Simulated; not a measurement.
# BGeHCl (quartet): wB97M-V, B2PLYP over a scan of the distance B2–Ge3, cc-pVDZ, part 2 of 2

Gaussian basis; cc-pVDZ, all electrons in the functionals, frozen cores in the correlation of double hybrids and RPA. The steps go on from the part before.

## 11. wB97M-V, 5.362 Å

File in.yaml:

```yaml
crystal:
  periodic: [false, false, false]
  atoms:
    - {symbol: Cl, position_ang: [0.000000, 0.791116, 4.017905]}
    - {symbol: B, position_ang: [0.000000, 1.684512, 2.543023]}
    - {symbol: Ge, position_ang: [0.000000, -0.639092, -2.289358]}
    - {symbol: H, position_ang: [0.000000, 0.163661, -3.611742]}
basis:
  gaussian: {orbitals: cc-pVDZ}
magnetization: {spin_polarized: true, initial_magnetization: 3}
hamiltonian: {xc: {name: wB97M-V}}
output: {forces: true, orbitals: {seedname: orbitals}}
```

On the command line:

```bash
$ dft run in.yaml --threads 1 --pin off --events-out ev --progress --plain --max-ram 2393MiB
```

The log of the run (excerpt; [...] marks lines left out):

```text
Functional definition: wB97M-V
  name "wB97M-V"
  cite "Mardirossian & Head-Gordon, J. Chem. Phys. 144, 214110 (2016) doi:10.1063/1.4952647"
  cite "Becke, J. Chem. Phys. 107, 8554 (1997) doi:10.1063/1.475007"
  cite "Vydrov & Van Voorhis, J. Chem. Phys. 133, 244103 (2010) doi:10.1063/1.3521275"
  # Of w^i u^j: cxij and so on, Table III.
[...]
  gx(w, u) = 1 - cx + cx01*u + cx10*w
  gss(w, u) = css00 + css04*u^4 + css10*w + css20*w^2 + css43*w^4*u^3
  gos(w, u) = cos00 + cos10*w + (cos20 + cos21*u)*w^2 + (cos60 + cos61*u)*w^6
[...]
      + integral(e_c_pw_mod_opposite_spin*gos(b97_w_opposite, b97_u_opposite)) + vv10(b, c)
700 factors; integrals over basis functions are off by at most 1.2e-3 eV
189 factors; integrals over basis functions are off by at most 2.1e-5 eV
[...]
mean field -69722.82574926 eV, -2562.2665864568 hartree, gradient 6.3e-5 eV, S^2 3.752302; 0 other end points of the search recorded, 0 dependent functions left out
[...]
reference -69722.82579027 eV, -2562.2665879638 hartree; 29, 26 occupied and 35, 38 virtual orbitals, 700 factors
Total energy: -69722.82579027 eV, -2562.2665879638 hartree
Atom 0 at     0.000000     0.791116     4.017905 Å, force     0.000000    -0.173325     0.283405 eV/Å
Atom 1 at     0.000000     1.684512     2.543023 Å, force    -0.000000     0.171996    -0.286880 eV/Å
Atom 2 at     0.000000    -0.639092    -2.289358 Å, force     0.000000    -0.163661     0.276244 eV/Å
Atom 3 at     0.000000     0.163661    -3.611742 Å, force     0.000000     0.164990    -0.272769 eV/Å
Dipole moment:     0.000000    -0.119350     0.211431 e Å
```

It took 13 s on 1 thread of Arm Neoverse V1, shared host.

From the report: ⟨S²⟩ of the determinant 3.752 (pure quartet: 3.75).

From 2.007 Å: +53.9 kcal/mol.

## 12. B2PLYP, 1.643 Å

File in.yaml:

```yaml
crystal:
  periodic: [false, false, false]
  atoms:
    - {symbol: Cl, position_ang: [0.000000, -0.198712, 1.959368]}
    - {symbol: B, position_ang: [0.000000, 0.694684, 0.484486]}
    - {symbol: Ge, position_ang: [0.000000, -0.017304, -0.996231]}
    - {symbol: H, position_ang: [0.000000, 0.785449, -2.318615]}
basis:
  gaussian: {orbitals: cc-pVDZ}
magnetization: {spin_polarized: true, initial_magnetization: 3}
hamiltonian: {xc: {name: B2PLYP}}
correlation: {electrons: outside_noble_gas}
```

Same command.

The log of the run (excerpt; [...] marks lines left out):

```text
Functional definition: B2PLYP
  name "B2PLYP"
  cite "Grimme, J. Chem. Phys. 124, 034108 (2006) doi:10.1063/1.2148954"
  cite "Becke, Phys. Rev. A 38, 3098 (1988) doi:10.1103/PhysRevA.38.3098"
  cite "Lee, Yang & Parr, Phys. Rev. B 37, 785 (1988) doi:10.1103/PhysRevB.37.785"
[...]
698 factors; integrals over basis functions are off by at most 1.0e-3 eV
[...]
mean field -69708.99607489 eV, -2561.7583552976 hartree, gradient 9.0e-6 eV, S^2 3.755206; 0 other end points of the search recorded, 0 dependent functions left out
20 core orbitals not correlated: weight in the atoms' cores, before any rotation towards them, 0.998 or more for the frozen orbitals, at most 0.001 for the correlated occupied ones
reference -69708.99620952 eV, -2561.7583602453 hartree; 9, 6 occupied and 35, 38 virtual orbitals, 698 factors
second order -8.65178425 eV of doubles, -0.00000000 eV of singles
Total energy: -69711.33219127 eV, -2561.8442059911 hartree
```

Wall time 3.9 s (1 thread of Arm Neoverse V1, shared host).

From the report: ⟨S²⟩ of the determinant 3.755 (pure quartet: 3.75).

## 13. B2PLYP, 1.832 Å

File in.yaml:

```yaml
crystal:
  periodic: [false, false, false]
  atoms:
    - {symbol: Cl, position_ang: [0.000000, -0.148409, 2.063983]}
    - {symbol: B, position_ang: [0.000000, 0.744987, 0.589101]}
    - {symbol: Ge, position_ang: [0.000000, -0.048904, -1.061948]}
    - {symbol: H, position_ang: [0.000000, 0.753849, -2.384332]}
basis:
  gaussian: {orbitals: cc-pVDZ}
magnetization: {spin_polarized: true, initial_magnetization: 3}
hamiltonian: {xc: {name: B2PLYP}}
correlation: {electrons: outside_noble_gas}
```

Launched as before.

The log of the run (excerpt; [...] marks lines left out):

```text
Functional definition: B2PLYP
  name "B2PLYP"
  cite "Grimme, J. Chem. Phys. 124, 034108 (2006) doi:10.1063/1.2148954"
  cite "Becke, Phys. Rev. A 38, 3098 (1988) doi:10.1103/PhysRevA.38.3098"
  cite "Lee, Yang & Parr, Phys. Rev. B 37, 785 (1988) doi:10.1103/PhysRevB.37.785"
[...]
698 factors; integrals over basis functions are off by at most 1.0e-3 eV
[...]
mean field -69710.43880165 eV, -2561.8113745279 hartree, gradient 5.7e-6 eV, S^2 3.754752; 0 other end points of the search recorded, 0 dependent functions left out
20 core orbitals not correlated: weight in the atoms' cores, before any rotation towards them, 0.999 or more for the frozen orbitals, at most 0.001 for the correlated occupied ones
reference -69710.43893794 eV, -2561.8113795367 hartree; 9, 6 occupied and 35, 38 virtual orbitals, 698 factors
second order -8.65386356 eV of doubles, -0.00000000 eV of singles
Total energy: -69712.77548110 eV, -2561.8972459141 hartree
```

Run time: 4.3 s. Hardware: 1 thread of Arm Neoverse V1, shared host.

From the report: ⟨S²⟩ of the determinant 3.755 (pure quartet: 3.75).

## 14. B2PLYP, 2.007 Å

File in.yaml:

```yaml
crystal:
  periodic: [false, false, false]
  atoms:
    - {symbol: Cl, position_ang: [0.000000, -0.101777, 2.160962]}
    - {symbol: B, position_ang: [0.000000, 0.791619, 0.686080]}
    - {symbol: Ge, position_ang: [0.000000, -0.078196, -1.122868]}
    - {symbol: H, position_ang: [0.000000, 0.724557, -2.445252]}
basis:
  gaussian: {orbitals: cc-pVDZ}
magnetization: {spin_polarized: true, initial_magnetization: 3}
hamiltonian: {xc: {name: B2PLYP}}
correlation: {electrons: outside_noble_gas}
```

Same command.

The log of the run (excerpt; [...] marks lines left out):

```text
Functional definition: B2PLYP
  name "B2PLYP"
  cite "Grimme, J. Chem. Phys. 124, 034108 (2006) doi:10.1063/1.2148954"
  cite "Becke, Phys. Rev. A 38, 3098 (1988) doi:10.1103/PhysRevA.38.3098"
  cite "Lee, Yang & Parr, Phys. Rev. B 37, 785 (1988) doi:10.1103/PhysRevB.37.785"
[...]
698 factors; integrals over basis functions are off by at most 1.1e-3 eV
[...]
mean field -69710.77192126 eV, -2561.8236164480 hartree, gradient 7.1e-6 eV, S^2 3.754570; 0 other end points of the search recorded, 0 dependent functions left out
20 core orbitals not correlated: weight in the atoms' cores, before any rotation towards them, 0.999 or more for the frozen orbitals, at most 0.000 for the correlated occupied ones
reference -69710.77205881 eV, -2561.8236215029 hartree; 9, 6 occupied and 35, 38 virtual orbitals, 698 factors
second order -8.68531134 eV of doubles, -0.00000000 eV of singles
Total energy: -69713.11709287 eV, -2561.9097999151 hartree
```

Run time: 4.1 s. Hardware: 1 thread of Arm Neoverse V1, shared host.

From the report: ⟨S²⟩ of the determinant 3.755 (pure quartet: 3.75).

## 15. B2PLYP, 2.201 Å

File in.yaml:

```yaml
crystal:
  periodic: [false, false, false]
  atoms:
    - {symbol: Cl, position_ang: [0.000000, -0.050198, 2.268231]}
    - {symbol: B, position_ang: [0.000000, 0.843198, 0.793349]}
    - {symbol: Ge, position_ang: [0.000000, -0.110597, -1.190252]}
    - {symbol: H, position_ang: [0.000000, 0.692156, -2.512636]}
basis:
  gaussian: {orbitals: cc-pVDZ}
magnetization: {spin_polarized: true, initial_magnetization: 3}
hamiltonian: {xc: {name: B2PLYP}}
correlation: {electrons: outside_noble_gas}
```

Launched as before.

The log of the run (excerpt; [...] marks lines left out):

```text
Functional definition: B2PLYP
  name "B2PLYP"
  cite "Grimme, J. Chem. Phys. 124, 034108 (2006) doi:10.1063/1.2148954"
  cite "Becke, Phys. Rev. A 38, 3098 (1988) doi:10.1103/PhysRevA.38.3098"
  cite "Lee, Yang & Parr, Phys. Rev. B 37, 785 (1988) doi:10.1103/PhysRevB.37.785"
[...]
698 factors; integrals over basis functions are off by at most 1.1e-3 eV
[...]
mean field -69710.61174081 eV, -2561.8177299251 hartree, gradient 1.6e-6 eV, S^2 3.754650; 2 other end points of the search recorded, 0 dependent functions left out
20 core orbitals not correlated: weight in the atoms' cores, before any rotation towards them, 0.999 or more for the frozen orbitals, at most 0.000 for the correlated occupied ones
reference -69710.61188009 eV, -2561.8177350435 hartree; 9, 6 occupied and 35, 38 virtual orbitals, 698 factors
second order -8.74235006 eV of doubles, -0.00000000 eV of singles
Total energy: -69712.97231461 eV, -2561.9044794120 hartree
```

Wall time 4.8 s (1 thread of Arm Neoverse V1, shared host).

From the report: ⟨S²⟩ of the determinant 3.755 (pure quartet: 3.75).

From 2.007 Å: +3.3 kcal/mol.

## 16. B2PLYP, 2.449 Å

File in.yaml:

```yaml
crystal:
  periodic: [false, false, false]
  atoms:
    - {symbol: Cl, position_ang: [0.000000, 0.015808, 2.405504]}
    - {symbol: B, position_ang: [0.000000, 0.909204, 0.930622]}
    - {symbol: Ge, position_ang: [0.000000, -0.152061, -1.276484]}
    - {symbol: H, position_ang: [0.000000, 0.650692, -2.598868]}
basis:
  gaussian: {orbitals: cc-pVDZ}
magnetization: {spin_polarized: true, initial_magnetization: 3}
hamiltonian: {xc: {name: B2PLYP}}
correlation: {electrons: outside_noble_gas}
```

The command is unchanged.

The log of the run (excerpt; [...] marks lines left out):

```text
Functional definition: B2PLYP
  name "B2PLYP"
  cite "Grimme, J. Chem. Phys. 124, 034108 (2006) doi:10.1063/1.2148954"
  cite "Becke, Phys. Rev. A 38, 3098 (1988) doi:10.1103/PhysRevA.38.3098"
  cite "Lee, Yang & Parr, Phys. Rev. B 37, 785 (1988) doi:10.1103/PhysRevB.37.785"
[...]
699 factors; integrals over basis functions are off by at most 1.1e-3 eV
[...]
mean field -69710.09056770 eV, -2561.7985771665 hartree, gradient 5.6e-6 eV, S^2 3.755358; 2 other end points of the search recorded, 0 dependent functions left out
20 core orbitals not correlated: weight in the atoms' cores, before any rotation towards them, 0.999 or more for the frozen orbitals, at most 0.000 for the correlated occupied ones
reference -69710.09071018 eV, -2561.7985824024 hartree; 9, 6 occupied and 35, 38 virtual orbitals, 699 factors
second order -8.84091883 eV of doubles, -0.00000000 eV of singles
Total energy: -69712.47775826 eV, -2561.8863048015 hartree
```

Run time: 4.8 s. Hardware: 1 thread of Arm Neoverse V1, shared host.

From the report: ⟨S²⟩ of the determinant 3.755 (pure quartet: 3.75).

From 2.007 Å: +14.7 kcal/mol.

## 17. B2PLYP, 2.714 Å

File in.yaml:

```yaml
crystal:
  periodic: [false, false, false]
  atoms:
    - {symbol: Cl, position_ang: [0.000000, 0.086339, 2.552187]}
    - {symbol: B, position_ang: [0.000000, 0.979735, 1.077305]}
    - {symbol: Ge, position_ang: [0.000000, -0.196367, -1.368627]}
    - {symbol: H, position_ang: [0.000000, 0.606386, -2.691011]}
basis:
  gaussian: {orbitals: cc-pVDZ}
magnetization: {spin_polarized: true, initial_magnetization: 3}
hamiltonian: {xc: {name: B2PLYP}}
correlation: {electrons: outside_noble_gas}
```

Launched as before.

The log of the run (excerpt; [...] marks lines left out):

```text
Functional definition: B2PLYP
  name "B2PLYP"
  cite "Grimme, J. Chem. Phys. 124, 034108 (2006) doi:10.1063/1.2148954"
  cite "Becke, Phys. Rev. A 38, 3098 (1988) doi:10.1103/PhysRevA.38.3098"
  cite "Lee, Yang & Parr, Phys. Rev. B 37, 785 (1988) doi:10.1103/PhysRevB.37.785"
[...]
700 factors; integrals over basis functions are off by at most 1.2e-3 eV
[...]
mean field -69709.45377351 eV, -2561.7751754115 hartree, gradient 8.0e-6 eV, S^2 3.758617; 4 other end points of the search recorded, 0 dependent functions left out
20 core orbitals not correlated: weight in the atoms' cores, before any rotation towards them, 0.999 or more for the frozen orbitals, at most 0.000 for the correlated occupied ones
reference -69709.45392017 eV, -2561.7751808015 hartree; 9, 6 occupied and 35, 38 virtual orbitals, 700 factors
second order -8.97488348 eV of doubles, -0.00000000 eV of singles
Total energy: -69711.87713871 eV, -2561.8642324403 hartree
```

It took 6 s on 1 thread of Arm Neoverse V1, shared host.

From the report: ⟨S²⟩ of the determinant 3.759 (pure quartet: 3.75).

From 2.007 Å: +28.6 kcal/mol.

## 18. B2PLYP, 3.225 Å

File in.yaml:

```yaml
crystal:
  periodic: [false, false, false]
  atoms:
    - {symbol: Cl, position_ang: [0.000000, 0.222344, 2.835035]}
    - {symbol: B, position_ang: [0.000000, 1.115740, 1.360153]}
    - {symbol: Ge, position_ang: [0.000000, -0.281802, -1.546306]}
    - {symbol: H, position_ang: [0.000000, 0.520951, -2.868690]}
basis:
  gaussian: {orbitals: cc-pVDZ}
magnetization: {spin_polarized: true, initial_magnetization: 3}
hamiltonian: {xc: {name: B2PLYP}}
correlation: {electrons: outside_noble_gas}
```

Launched as before.

The log of the run (excerpt; [...] marks lines left out):

```text
Functional definition: B2PLYP
  name "B2PLYP"
  cite "Grimme, J. Chem. Phys. 124, 034108 (2006) doi:10.1063/1.2148954"
  cite "Becke, Phys. Rev. A 38, 3098 (1988) doi:10.1103/PhysRevA.38.3098"
  cite "Lee, Yang & Parr, Phys. Rev. B 37, 785 (1988) doi:10.1103/PhysRevB.37.785"
[...]
700 factors; integrals over basis functions are off by at most 1.2e-3 eV
[...]
mean field -69708.64212510 eV, -2561.7453478827 hartree, gradient 4.4e-6 eV, S^2 3.858959; 2 other end points of the search recorded, 0 dependent functions left out
20 core orbitals not correlated: weight in the atoms' cores, before any rotation towards them, 0.999 or more for the frozen orbitals, at most 0.000 for the correlated occupied ones
reference -69708.64227676 eV, -2561.7453534560 hartree; 9, 6 occupied and 35, 38 virtual orbitals, 700 factors
second order -8.57254234 eV of doubles, -0.00000000 eV of singles
Total energy: -69710.95686319 eV, -2561.8304129385 hartree
```

Run time: 6 s. Hardware: 1 thread of Arm Neoverse V1, shared host.

From the report: ⟨S²⟩ of the determinant 3.859 (pure quartet: 3.75).

From 2.007 Å: +49.8 kcal/mol.

## 19. B2PLYP, 3.789 Å

File in.yaml:

```yaml
crystal:
  periodic: [false, false, false]
  atoms:
    - {symbol: Cl, position_ang: [0.000000, 0.372455, 3.147220]}
    - {symbol: B, position_ang: [0.000000, 1.265851, 1.672338]}
    - {symbol: Ge, position_ang: [0.000000, -0.376099, -1.742413]}
    - {symbol: H, position_ang: [0.000000, 0.426654, -3.064797]}
basis:
  gaussian: {orbitals: cc-pVDZ}
magnetization: {spin_polarized: true, initial_magnetization: 3}
hamiltonian: {xc: {name: B2PLYP}}
correlation: {electrons: outside_noble_gas}
```

The command is unchanged.

The log of the run (excerpt; [...] marks lines left out):

```text
Functional definition: B2PLYP
  name "B2PLYP"
  cite "Grimme, J. Chem. Phys. 124, 034108 (2006) doi:10.1063/1.2148954"
  cite "Becke, Phys. Rev. A 38, 3098 (1988) doi:10.1103/PhysRevA.38.3098"
  cite "Lee, Yang & Parr, Phys. Rev. B 37, 785 (1988) doi:10.1103/PhysRevB.37.785"
[...]
700 factors; integrals over basis functions are off by at most 1.2e-3 eV
[...]
mean field -69708.46412483 eV, -2561.7388064936 hartree, gradient 6.6e-6 eV, S^2 3.800855; 6 other end points of the search recorded, 0 dependent functions left out
20 core orbitals not correlated: weight in the atoms' cores, before any rotation towards them, 0.999 or more for the frozen orbitals, at most 0.000 for the correlated occupied ones
reference -69708.46428285 eV, -2561.7388123006 hartree; 9, 6 occupied and 35, 38 virtual orbitals, 700 factors
second order -8.47740549 eV of doubles, -0.00000000 eV of singles
Total energy: -69710.75318233 eV, -2561.8229278050 hartree
```

Run time: 20 s. Hardware: 1 thread of Arm Neoverse V1, shared host.

From the report: ⟨S²⟩ of the determinant 3.801 (pure quartet: 3.75).

From 2.007 Å: +54.5 kcal/mol.

## 20. B2PLYP, 4.484 Å

File in.yaml:

```yaml
crystal:
  periodic: [false, false, false]
  atoms:
    - {symbol: Cl, position_ang: [0.000000, 0.557432, 3.531915]}
    - {symbol: B, position_ang: [0.000000, 1.450828, 2.057033]}
    - {symbol: Ge, position_ang: [0.000000, -0.492297, -1.984070]}
    - {symbol: H, position_ang: [0.000000, 0.310456, -3.306454]}
basis:
  gaussian: {orbitals: cc-pVDZ}
magnetization: {spin_polarized: true, initial_magnetization: 3}
hamiltonian: {xc: {name: B2PLYP}}
correlation: {electrons: outside_noble_gas}
```

Same command.

The log of the run (excerpt; [...] marks lines left out):

```text
Functional definition: B2PLYP
  name "B2PLYP"
  cite "Grimme, J. Chem. Phys. 124, 034108 (2006) doi:10.1063/1.2148954"
  cite "Becke, Phys. Rev. A 38, 3098 (1988) doi:10.1103/PhysRevA.38.3098"
  cite "Lee, Yang & Parr, Phys. Rev. B 37, 785 (1988) doi:10.1103/PhysRevB.37.785"
[...]
700 factors; integrals over basis functions are off by at most 1.2e-3 eV
[...]
mean field -69708.44406211 eV, -2561.7380692020 hartree, gradient 6.4e-6 eV, S^2 3.758518; 5 other end points of the search recorded, 0 dependent functions left out
20 core orbitals not correlated: weight in the atoms' cores, before any rotation towards them, 0.999 or more for the frozen orbitals, at most 0.000 for the correlated occupied ones
reference -69708.44422844 eV, -2561.7380753147 hartree; 9, 6 occupied and 35, 38 virtual orbitals, 700 factors
second order -8.47394548 eV of doubles, -0.00000000 eV of singles
Total energy: -69710.73219372 eV, -2561.8221564879 hartree
```

Run time: 15 s. Hardware: 1 thread of Arm Neoverse V1, shared host.

From the report: ⟨S²⟩ of the determinant 3.759 (pure quartet: 3.75).

From 2.007 Å: +55.0 kcal/mol.

## 21. B2PLYP, 5.362 Å

File in.yaml:

```yaml
crystal:
  periodic: [false, false, false]
  atoms:
    - {symbol: Cl, position_ang: [0.000000, 0.791116, 4.017905]}
    - {symbol: B, position_ang: [0.000000, 1.684512, 2.543023]}
    - {symbol: Ge, position_ang: [0.000000, -0.639092, -2.289358]}
    - {symbol: H, position_ang: [0.000000, 0.163661, -3.611742]}
basis:
  gaussian: {orbitals: cc-pVDZ}
magnetization: {spin_polarized: true, initial_magnetization: 3}
hamiltonian: {xc: {name: B2PLYP}}
correlation: {electrons: outside_noble_gas}
```

Same command.

The log of the run (excerpt; [...] marks lines left out):

```text
Functional definition: B2PLYP
  name "B2PLYP"
  cite "Grimme, J. Chem. Phys. 124, 034108 (2006) doi:10.1063/1.2148954"
  cite "Becke, Phys. Rev. A 38, 3098 (1988) doi:10.1103/PhysRevA.38.3098"
  cite "Lee, Yang & Parr, Phys. Rev. B 37, 785 (1988) doi:10.1103/PhysRevB.37.785"
[...]
700 factors; integrals over basis functions are off by at most 1.2e-3 eV
[...]
mean field -69708.44599019 eV, -2561.7381400578 hartree, gradient 5.9e-6 eV, S^2 3.754437; 4 other end points of the search recorded, 0 dependent functions left out
20 core orbitals not correlated: weight in the atoms' cores, before any rotation towards them, 0.999 or more for the frozen orbitals, at most 0.000 for the correlated occupied ones
reference -69708.44616385 eV, -2561.7381464398 hartree; 9, 6 occupied and 35, 38 virtual orbitals, 700 factors
second order -8.45880373 eV of doubles, -0.00000000 eV of singles
Total energy: -69710.73004086 eV, -2561.8220773717 hartree
```

Run time: 8.5 s. Hardware: 1 thread of Arm Neoverse V1, shared host.

From the report: ⟨S²⟩ of the determinant 3.754 (pure quartet: 3.75).

From 2.007 Å: +55.0 kcal/mol.

## 22. B2PLYP, 6.812 Å

File in.yaml:

```yaml
crystal:
  periodic: [false, false, false]
  atoms:
    - {symbol: Cl, position_ang: [0.000000, 0.605243, 4.506338]}
    - {symbol: B, position_ang: [0.000000, 1.498639, 3.031456]}
    - {symbol: Ge, position_ang: [0.000000, -1.453317, -3.107705]}
    - {symbol: H, position_ang: [0.000000, -0.650564, -4.430089]}
basis:
  gaussian: {orbitals: cc-pVDZ}
magnetization: {spin_polarized: true, initial_magnetization: 3}
hamiltonian: {xc: {name: B2PLYP}}
correlation: {electrons: outside_noble_gas}
```

The command is unchanged.

The log of the run (excerpt; [...] marks lines left out):

```text
Functional definition: B2PLYP
  name "B2PLYP"
  cite "Grimme, J. Chem. Phys. 124, 034108 (2006) doi:10.1063/1.2148954"
  cite "Becke, Phys. Rev. A 38, 3098 (1988) doi:10.1103/PhysRevA.38.3098"
  cite "Lee, Yang & Parr, Phys. Rev. B 37, 785 (1988) doi:10.1103/PhysRevB.37.785"
[...]
700 factors; integrals over basis functions are off by at most 1.2e-3 eV
[...]
mean field -69708.44894126 eV, -2561.7382485074 hartree, gradient 4.1e-6 eV, S^2 3.754317; 4 other end points of the search recorded, 0 dependent functions left out
20 core orbitals not correlated: weight in the atoms' cores, before any rotation towards them, 0.999 or more for the frozen orbitals, at most 0.000 for the correlated occupied ones
reference -69708.44913103 eV, -2561.7382554813 hartree; 9, 6 occupied and 35, 38 virtual orbitals, 700 factors
second order -8.45308431 eV of doubles, -0.00000000 eV of singles
Total energy: -69710.73146379 eV, -2561.8221296634 hartree
```

Run time: 11 s. Hardware: 1 thread of Arm Neoverse V1, shared host.

From the report: ⟨S²⟩ of the determinant 3.754 (pure quartet: 3.75).

From 2.007 Å: +55.0 kcal/mol.

## 23. The comparison

The yardstick is UCCSDT(Q), where the cluster series has nearly closed. It comes from earlier runs at the same points. Energies in kcal/mol, counted from 2.007 Å; blanks weren't run or aren't comparable.

| level | 1.643 Å | 1.832 Å | 2.007 Å | 2.201 Å | 2.449 Å | 2.714 Å | 3.225 Å | 3.789 Å | 4.484 Å | 5.362 Å | 6.812 Å |
| --- | --- | --- | --- | --- | --- | --- | --- | --- | --- | --- | --- |
| UCCSDT(Q) | 45.6 | 9.5 | 0.0 | 2.3 | 12.8 |  |  |  |  |  |  |
| wB97M-V | 38.2 | 6.6 | 0.0 | 4.4 | 17.0 | 31.9 | 49.6 | 53.0 | 53.7 | 53.9 |  |
| B2PLYP | 41.2 | 7.9 | 0.0 | 3.3 | 14.7 | 28.6 | 49.8 | 54.5 | 55.0 | 55.0 | 55.0 |

Largest miss and mean time a point (UCCSDT(Q) took 2 min a point; shared hosts):

| level | largest miss (kcal/mol) | where | time a point |
| --- | --- | --- | --- |
| wB97M-V | -7.4 | 1.643 Å | 17 s |
| B2PLYP | -4.4 | 1.643 Å | 8 s |

## 24. Summary of results

The summary covers parts 1 to 2.

| quantity | value |
| --- | --- |
| span of the UCCSDT(Q) curve (points where it is known) | 45.6 kcal/mol |
| largest miss, wB97M-V | -7.4 kcal/mol (1.643 Å) |
| largest miss, B2PLYP | -4.4 kcal/mol (1.643 Å) |

In words: Misses are known at 4 of 10 points at best, and only functionals with that many are ranked. Of the functionals, B2PLYP keep the smallest largest miss at the points compared (at most 4.4 kcal/mol) and wB97M-V strays most (7.4 kcal/mol, at 1.643 Å). Functionals and the yardstick converge differently with the basis, so part of each miss in cc-pVDZ is the basis.
